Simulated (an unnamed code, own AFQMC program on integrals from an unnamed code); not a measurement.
**The chlorine atom (doublet): quantum Monte Carlo beside coupled cluster as a free ligand, def2-TZVP**

Aim: compute the chlorine atom (doublet) with auxiliary-field quantum Monte Carlo on the same integrals as coupled cluster, and set the energies side by side.

The runs use the unnamed code, Gaussian basis, and an in-house AFQMC program on its integrals; all values are calculated; def2-TZVP, frozen cores.

The runs, in order: PBE (unrestricted); r2SCAN (unrestricted); PBE0 (unrestricted); B3LYP (unrestricted); wB97M-V (unrestricted); B2PLYP (unrestricted); CCSD(T) on UHF; CCSDT(Q) on UHF; CCSDTQ on UHF; Phaseless AFQMC, CISD trial on UHF; Phaseless AFQMC, single-determinant trial on UHF; Free-projection AFQMC, CISD trial on UHF.

## (1) The atom

A free atom, in its lowest state of this spin that the program finds.

1 atom, charge 0, spin multiplicity 2.

## (2) PBE (unrestricted)

in.yaml

```yaml
crystal:
  periodic: [false, false, false]
  atoms:
    - {symbol: Cl, position_ang: [-1.830100, 0.456700, -1.029900]}
basis:
  gaussian: {orbitals: def2-TZVP}
magnetization: {spin_polarized: true, initial_magnetization: 1}
hamiltonian: {xc: {name: PBE}}
output: {orbitals: {seedname: orbitals}}
```

Run with:

```
$ dft run in.yaml --threads 1 --pin off --events-out ev --progress --plain --max-ram 8192MiB --backend cpu
```

The log of the run:

```text
Functional definition: PBE
  name "PBE"
  cite "Perdew, Burke & Ernzerhof, Phys. Rev. Lett. 77, 3865 (1996) doi:10.1103/PhysRevLett.77.3865"
  parent pbe
  parameter kappa = 0.804
  parameter beta = 0.06672455060314922
  exchange = pbe_x(kappa = kappa, mu = beta*pi^2/3)
  correlation = pbe_c(beta = beta)
256 factors; their error is unknown
mean field evaluation 1: about -12515.9743 eV, gradient 5.1e0 eV
mean field evaluation 2: about -12516.0740 eV, gradient 3.0e0 eV
mean field evaluation 4: about -12516.1071 eV, gradient 6.9e-2 eV
mean field evaluation 8: about -12516.1055 eV, gradient 5.9e-4 eV
mean field evaluation 16: about -12516.1055 eV, gradient 1.1e-5 eV
mean field -12516.10554297 eV, -459.9583949831 hartree, gradient 5.5e-5 eV, S^2 0.752922; 1 other end points of the search recorded, 0 dependent functions left out
reference -12516.10556384 eV, -459.9583957500 hartree; 9, 8 occupied and 28, 29 virtual orbitals, 256 factors
Total energy: -12516.10556384 eV, -459.9583957500 hartree
```

Wall time 0.49 s (1 thread, shared host); peak memory 1.6 GiB.

From the report: ⟨S²⟩ of the determinant 0.753 (pure doublet: 0.75).

## (3) r2SCAN (unrestricted)

Edit in.yaml of step 2 so:

```diff
@@ -7,3 +7,2 @@
 magnetization: {spin_polarized: true, initial_magnetization: 1}
-hamiltonian: {xc: {name: PBE}}
-output: {orbitals: {seedname: orbitals}}
+hamiltonian: {xc: {name: r2SCAN}}
```

Same command.

The log of the run:

```text
Functional definition: r2SCAN
  name "r2SCAN"
  cite "Furness, Kaplan, Ning, Perdew & Sun, J. Phys. Chem. Lett. 11, 8208 (2020) doi:10.1021/acs.jpclett.0c02405"
  cite "Furness, Kaplan, Ning, Perdew & Sun, J. Phys. Chem. Lett. 11, 9248 (2020) doi:10.1021/acs.jpclett.0c03077"
  parent r2scan
  parameter k0 = 0.174
  parameter k1 = 0.065
  parameter a1 = 4.9479
  exchange = r2scan_x(k0 = k0, k1 = k1, a1 = a1)
  correlation = r2scan_c
256 factors; their error is unknown
mean field evaluation 1: about -12520.2754 eV, gradient 5.2e0 eV
mean field evaluation 2: about -12520.4030 eV, gradient 2.0e0 eV
mean field evaluation 4: about -12520.4186 eV, gradient 7.2e-2 eV
mean field evaluation 8: about -12520.4182 eV, gradient 7.2e-4 eV
mean field evaluation 16: about -12520.4186 eV, gradient 7.0e-4 eV
mean field -12520.41818250 eV, -460.1168815628 hartree, gradient 5.1e-6 eV, S^2 0.755680; 1 other end points of the search recorded, 0 dependent functions left out
reference -12520.41818782 eV, -460.1168817582 hartree; 9, 8 occupied and 28, 29 virtual orbitals, 256 factors
Total energy: -12520.41818782 eV, -460.1168817582 hartree
```

Wall time 1 s (1 thread, shared host); peak memory 1.6 GiB.

From the report: ⟨S²⟩ of the determinant 0.756 (pure doublet: 0.75).

## (4) PBE0 (unrestricted)

Edit in.yaml of step 3 so:

```diff
@@ -7,2 +7,3 @@
 magnetization: {spin_polarized: true, initial_magnetization: 1}
-hamiltonian: {xc: {name: r2SCAN}}
+hamiltonian: {xc: {name: PBE0}}
+output: {orbitals: {seedname: orbitals}}
```

The command is unchanged.

The log of the run:

```text
Functional definition: PBE0
  name "PBE0"
  cite "Adamo & Barone, J. Chem. Phys. 110, 6158 (1999) doi:10.1063/1.478522"
  cite "Perdew, Burke & Ernzerhof, Phys. Rev. Lett. 77, 3865 (1996) doi:10.1103/PhysRevLett.77.3865"
  parent pbe
  parameter a = 0.25
  parameter kappa = 0.804
  parameter beta = 0.06672455060314922
  exchange = (1 - a)*pbe_x(kappa = kappa, mu = beta*pi^2/3) + a*exact_x
  correlation = pbe_c(beta = beta)
268 factors; their error is unknown
mean field evaluation 1: about -12517.0133 eV, gradient 4.7e0 eV
mean field evaluation 2: about -12517.1187 eV, gradient 1.4e0 eV
mean field evaluation 4: about -12517.1267 eV, gradient 7.3e-2 eV
mean field evaluation 8: about -12517.1666 eV, gradient 2.1e-3 eV
mean field -12517.16660527 eV, -459.9973883035 hartree, gradient 1.2e-5 eV, S^2 0.754044; 0 other end points of the search recorded, 0 dependent functions left out
reference -12517.16662089 eV, -459.9973888775 hartree; 9, 8 occupied and 28, 29 virtual orbitals, 268 factors
Total energy: -12517.16662089 eV, -459.9973888775 hartree
```

Run time: 0.34 s. Hardware: 1 thread, shared host; peak memory 1.6 GiB.

From the report: ⟨S²⟩ of the determinant 0.754 (pure doublet: 0.75).

## (5) B3LYP (unrestricted)

Edit in.yaml of step 4 so:

```diff
@@ -7,3 +7,2 @@
 magnetization: {spin_polarized: true, initial_magnetization: 1}
-hamiltonian: {xc: {name: PBE0}}
-output: {orbitals: {seedname: orbitals}}
+hamiltonian: {xc: {name: B3LYP}}
```

Launched as before.

The log of the run:

```text
Functional definition: B3LYP
  name "B3LYP"
  cite "Stephens, Devlin, Chabalowski & Frisch, J. Phys. Chem. 98, 11623 (1994) doi:10.1021/j100096a001"
  cite "Becke, Phys. Rev. A 38, 3098 (1988) doi:10.1103/PhysRevA.38.3098"
  cite "Lee, Yang & Parr, Phys. Rev. B 37, 785 (1988) doi:10.1103/PhysRevB.37.785"
  cite "Vosko, Wilk & Nusair, Can. J. Phys. 58, 1200 (1980) doi:10.1139/p80-159"
  parameter a0 = 0.2
  parameter ax = 0.72
  parameter ac = 0.81
  exchange = (1 - a0 - ax)*slater_x + ax*b88_x + a0*exact_x
  correlation = (1 - ac)*vwn_rpa_c + ac*lyp_c
263 factors; their error is unknown
mean field evaluation 1: about -12521.6448 eV, gradient 4.6e0 eV
mean field evaluation 2: about -12521.7372 eV, gradient 1.9e0 eV
mean field evaluation 4: about -12521.7497 eV, gradient 5.8e-2 eV
mean field evaluation 8: about -12521.7810 eV, gradient 2.0e-3 eV
mean field -12521.78102739 eV, -460.1669651884 hartree, gradient 5.6e-6 eV, S^2 0.753113; 0 other end points of the search recorded, 0 dependent functions left out
reference -12521.78118231 eV, -460.1669708818 hartree; 9, 8 occupied and 28, 29 virtual orbitals, 263 factors
Total energy: -12521.78118231 eV, -460.1669708818 hartree
```

Run time: 0.34 s. Hardware: 1 thread, shared host; peak memory 1.6 GiB.

From the report: ⟨S²⟩ of the determinant 0.753 (pure doublet: 0.75).

## (6) wB97M-V (unrestricted)

Edit in.yaml of step 5 so:

```diff
@@ -7,2 +7,3 @@
 magnetization: {spin_polarized: true, initial_magnetization: 1}
-hamiltonian: {xc: {name: B3LYP}}
+hamiltonian: {xc: {name: wB97M-V}}
+output: {orbitals: {seedname: orbitals}}
```

Same command.

The log of the run, cut to the lines that bear on the results:

```text
Functional definition: wB97M-V
  name "wB97M-V"
  cite "Mardirossian & Head-Gordon, J. Chem. Phys. 144, 214110 (2016) doi:10.1063/1.4952647"
  cite "Becke, J. Chem. Phys. 107, 8554 (1997) doi:10.1063/1.475007"
  cite "Vydrov & Van Voorhis, J. Chem. Phys. 133, 244103 (2010) doi:10.1063/1.3521275"
  # Of w^i u^j: cxij and so on, Table III.
[...]
  gx(w, u) = 1 - cx + cx01*u + cx10*w
  gss(w, u) = css00 + css04*u^4 + css10*w + css20*w^2 + css43*w^4*u^3
  gos(w, u) = cos00 + cos10*w + (cos20 + cos21*u)*w^2 + (cos60 + cos61*u)*w^6
[...]
      + integral(e_c_pw_mod_opposite_spin*gos(b97_w_opposite, b97_u_opposite)) + vv10(b, c)
263 factors; their error is unknown
40 factors; integrals over basis functions are off by at most 9.5e-5 eV
[...]
mean field -12520.64305723 eV, -460.1251455564 hartree, gradient 2.5e-5 eV, S^2 0.752113; 0 other end points of the search recorded, 0 dependent functions left out
reference -12520.64307779 eV, -460.1251463122 hartree; 9, 8 occupied and 28, 29 virtual orbitals, 263 factors
Total energy: -12520.64307779 eV, -460.1251463122 hartree
```

It took 0.85 s on 1 thread, shared host; peak memory 1.6 GiB.

From the report: ⟨S²⟩ of the determinant 0.752 (pure doublet: 0.75).

## (7) B2PLYP (unrestricted)

Edit in.yaml of step 6 so:

```diff
@@ -7,3 +7,3 @@
 magnetization: {spin_polarized: true, initial_magnetization: 1}
-hamiltonian: {xc: {name: wB97M-V}}
-output: {orbitals: {seedname: orbitals}}
+hamiltonian: {xc: {name: B2PLYP}}
+correlation: {electrons: outside_noble_gas}
```

Same command.

The log of the run, cut to the lines that bear on the results:

```text
Functional definition: B2PLYP
  name "B2PLYP"
  cite "Grimme, J. Chem. Phys. 124, 034108 (2006) doi:10.1063/1.2148954"
  cite "Becke, Phys. Rev. A 38, 3098 (1988) doi:10.1103/PhysRevA.38.3098"
  cite "Lee, Yang & Parr, Phys. Rev. B 37, 785 (1988) doi:10.1103/PhysRevB.37.785"
[...]
208 factors; integrals over basis functions are off by at most 2.0e-4 eV
[...]
mean field -12516.42152218 eV, -459.9700070048 hartree, gradient 3.2e-6 eV, S^2 0.755267; 0 other end points of the search recorded, 0 dependent functions left out
5 core orbitals not correlated: weight in the atoms' cores, before any rotation towards them, 1.000 or more for the frozen orbitals, at most 0.000 for the correlated occupied ones
reference -12516.42162084 eV, -459.9700106307 hartree; 4, 3 occupied and 28, 29 virtual orbitals, 208 factors
second order -5.15278852 eV of doubles, -0.00000000 eV of singles
Total energy: -12517.81287374 eV, -460.0211382317 hartree
```

Wall time 0.46 s (1 thread, shared host); peak memory 1.6 GiB.

From the report: ⟨S²⟩ of the determinant 0.755 (pure doublet: 0.75).

## (8) CCSD(T) on UHF

Edit in.yaml of step 7 so:

```diff
@@ -7,3 +7,2 @@
 magnetization: {spin_polarized: true, initial_magnetization: 1}
-hamiltonian: {xc: {name: B2PLYP}}
-correlation: {electrons: outside_noble_gas}
+correlation: {method: ccsd_t, electrons: outside_noble_gas, hamiltonian_folder: ham}
```

Run with:

```
$ dft run in.yaml --threads 1 --pin off --events-out ev --progress --plain --max-ram 24576MiB --backend cuda --devices 0, --max-vram 18GiB
```

The log of the run, cut to the lines that bear on the results:

```text
Functional definition: HF
  name "HF"
  cite "Fock, Z. Phys. 61, 126 (1930) doi:10.1007/BF01340294"
  parent pbe
[...]
208 factors; integrals over basis functions are off by at most 2.0e-4 eV
[...]
mean field -12503.00094543 eV, -459.4768099061 hartree, gradient 5.6e-6 eV, S^2 0.759776; 4 other end points of the search recorded, 0 dependent functions left out
5 core orbitals not correlated: weight in the atoms' cores, before any rotation towards them, 1.000 or more for the frozen orbitals, at most 0.000 for the correlated occupied ones
reference -12503.00094543 eV, -459.4768099061 hartree; 4, 3 occupied and 28, 29 virtual orbitals, 208 factors
second order -4.22616470 eV of doubles, -0.00000000 eV of singles
cycle   1  -4.73478108 eV  change   -5.1e-1 eV  update   4.0e-2
[...]
cycle   7  -4.88455111 eV  change   -1.9e-6 eV  update   6.4e-6
perturbative correction -0.15470141 eV, -0.0056851721 hartree
Total energy: -12508.04019796 eV, -459.6619990208 hartree
```

Run time: 3.8 s. Hardware: 1 × H100 (card shared with other runs) with 1 thread, shared host; peak host memory 1.6 GiB.

From the report: ⟨S²⟩ of the determinant 0.760 (pure doublet: 0.75); correlation -5.0393 eV; T1 0.007; largest double amplitude 0.05.

This run also writes the integrals to the folder ham.

## (9) CCSDT(Q) on UHF

in.yaml

```yaml
crystal:
  periodic: [false, false, false]
  atoms:
    - {symbol: Cl, position_ang: [-1.830100, 0.456700, -1.029900]}
basis:
  gaussian: {orbitals: def2-TZVP}
magnetization: {spin_polarized: true, initial_magnetization: 1}
correlation: {method: ccsdt_q, electrons: outside_noble_gas}
```

The command is unchanged.

The log of the run, cut to the lines that bear on the results:

```text
Functional definition: HF
  name "HF"
  cite "Fock, Z. Phys. 61, 126 (1930) doi:10.1007/BF01340294"
  parent pbe
[...]
336 factors; integrals over basis functions are off by at most 4.1e-8 eV
[...]
mean field -12503.00094586 eV, -459.4768099221 hartree, gradient 5.6e-6 eV, S^2 0.759776; 4 other end points of the search recorded, 0 dependent functions left out
5 core orbitals not correlated: weight in the atoms' cores, before any rotation towards them, 1.000 or more for the frozen orbitals, at most 0.000 for the correlated occupied ones
reference -12503.00094586 eV, -459.4768099221 hartree; 4, 3 occupied and 28, 29 virtual orbitals, 336 factors
second order -4.22619911 eV of doubles, -0.00000000 eV of singles
cycle   1  -4.73480359 eV  change   -5.1e-1 eV  update   4.9e-2
[...]
cycle  11  -5.05796377 eV  change    8.5e-8 eV  update   1.6e-7
perturbative correction -0.00437965 eV, -0.0001609491 hartree
Total energy: -12508.06328928 eV, -459.6628476113 hartree
```

It took 4.5 s on 1 × H100 (card shared with other runs) with 1 thread, shared host; peak host memory 1.6 GiB.

From the report: ⟨S²⟩ of the determinant 0.760 (pure doublet: 0.75); correlation -5.0623 eV; T1 0.007; largest double amplitude 0.06.

[end of part 1 of 2]

Hardware for the timed runs behind this: one thread (processor not recorded), plus one NVIDIA H100 GPU for 2 of the runs. Some GPUs were shared with other jobs. The unnamed code was a development build.
